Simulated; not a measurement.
# BAs (F-43m): optical spectrum from a Python script

Where does BAs (F-43m) absorb light? A script is to give an optical spectrum; the system is BAs (F-43m).

All numbers are computed with the Python package of the program. Level of theory: DFT PBE, plane waves, PAW.

### 1 Starting point

The structure is cubic, space group F-43m (No. 216). The conventional cell has a = 4.777 Å, b = 4.777 Å, c = 4.777 Å, α = 90.00°, β = 90.00°, γ = 90.00°. B (site symmetry -43m) has 4 As at 2.07 Å as nearest neighbours. Around As (site symmetry -43m) lie 4 B at 2.07 Å.

bas.cif, read by the script:

```cif
data_BAs
_cell_length_a 3.377849
_cell_length_b 3.377849
_cell_length_c 3.377849
_cell_angle_alpha 60.00000
_cell_angle_beta 60.00000
_cell_angle_gamma 60.00000
_symmetry_space_group_name_H-M 'P 1'
_symmetry_Int_Tables_number 1
loop_
_symmetry_equiv_pos_as_xyz
'x, y, z'
loop_
_atom_site_label
_atom_site_type_symbol
_atom_site_fract_x
_atom_site_fract_y
_atom_site_fract_z
B1 B    0.000000    0.000000    0.000000
As2 As    0.250000    0.250000    0.250000
```

### 2 The code

optics_bas.py reads:

```python
'''Independent-particle optical spectrum of BAs.'''

import dft as az
from ase.io import read
import matplotlib.pyplot as plt
import numpy as np

atoms = read('bas.cif')
cell = az.Crystal.from_ase(atoms)

job = (
    cell.calculation()
    .occupations('fixed')
    .pseudopotentials('paw')
    .functional('pbe')
    .kpoints(6, 6, 6)
    .basis(34 * az.Ry)
    .optics(energy_step=0.05, nscf_kmesh=(8, 8, 8))
)
result = job.run(threads=1, pin='off')
spectra = result.optics()
energy, filling = np.asarray(spectra.photon_energy_ev), spectra.band_filling
gapped = filling.kind == 'insulating'
eps1 = np.asarray(filling.eps1 if gapped else filling.eps1_interband)[:3].mean(axis=0)
eps2 = np.asarray(filling.eps2 if gapped else filling.eps2_interband)[:3].mean(axis=0)
print('filling:', filling.kind, '- valid up to', round(spectra.valid_up_to_ev, 2), 'eV,', spectra.n_bands, 'bands')
top = min(12, spectra.valid_up_to_ev)
# mean of xx, yy and zz; between bands only where the bands are partly filled
shown = energy <= top
plt.figure(figsize=(4.8, 3.2))
plt.plot(energy[shown], eps1[shown], label='eps1')
plt.plot(energy[shown], eps2[shown], label='eps2')
plt.xlabel('photon energy (eV)')
plt.legend()
plt.tight_layout()
plt.savefig('optics.png', dpi=100)
peak = int(np.argmax(np.where(shown & (energy > 0.3), eps2, 0)))
print(f'strongest absorption at {energy[peak]:.2f} eV, eps2 = {eps2[peak]:.2f}')
if gapped:
    print('eps_inf, bands beyond those summed included:', np.round(filling.eps_inf[:3], 3))
print('f-sum electrons:', np.round(filling.get('f_sum_n_eff'), 3))
```

### 3 Launch

Command:

```console
$ python optics_bas.py
```

Without the output at hand: what should come out? Wanted: free energy; gap on the mesh; strongest absorption at; spectrum valid up to.

**Answer**, as computed:

| quantity | value |
| --- | --- |
| free energy | -5012.0830 eV (-2506.0415 eV/atom) |
| gap on the mesh | 1.28 eV |
| strongest absorption at | 4.35 eV |
| spectrum valid up to | 4.37 eV |

In words: The spectrum is that of independent particles, from transitions between bands: no excitons. The bands solved make it valid up to 4.37 eV only. On the mesh the gap is 1.28 eV; the true edges may lie between its points. A measured gap of BAs is 1.82 eV (indirect; 300 K; “Basic Physical Properties of Cubic Boron Arsenide”, 2019, arxiv:1911.11281); the calculated 1.28 eV misses it by -29.6 %. Semilocal functionals underestimate gaps, which is the main cause of such a shortfall; excitons and temperature, left out, lower measured gaps and so can't explain it. Independent-particle spectra on Kohn-Sham bands hold no excitons.

**Sources of the measured values.**

“Basic Physical Properties of Cubic Boron Arsenide”, 2019, arxiv:1911.11281 reports, for a bulk crystal of BAs at 300 K: band gap 1.82 eV (indirect).

Of two timed runs behind this (inputs of 2 atoms), the shorter needed 6.4 s of wall time and the longer 8.2 s, on one thread of Arm Neoverse V1. The hosts were shared, so the times are rough. The program was a development build.
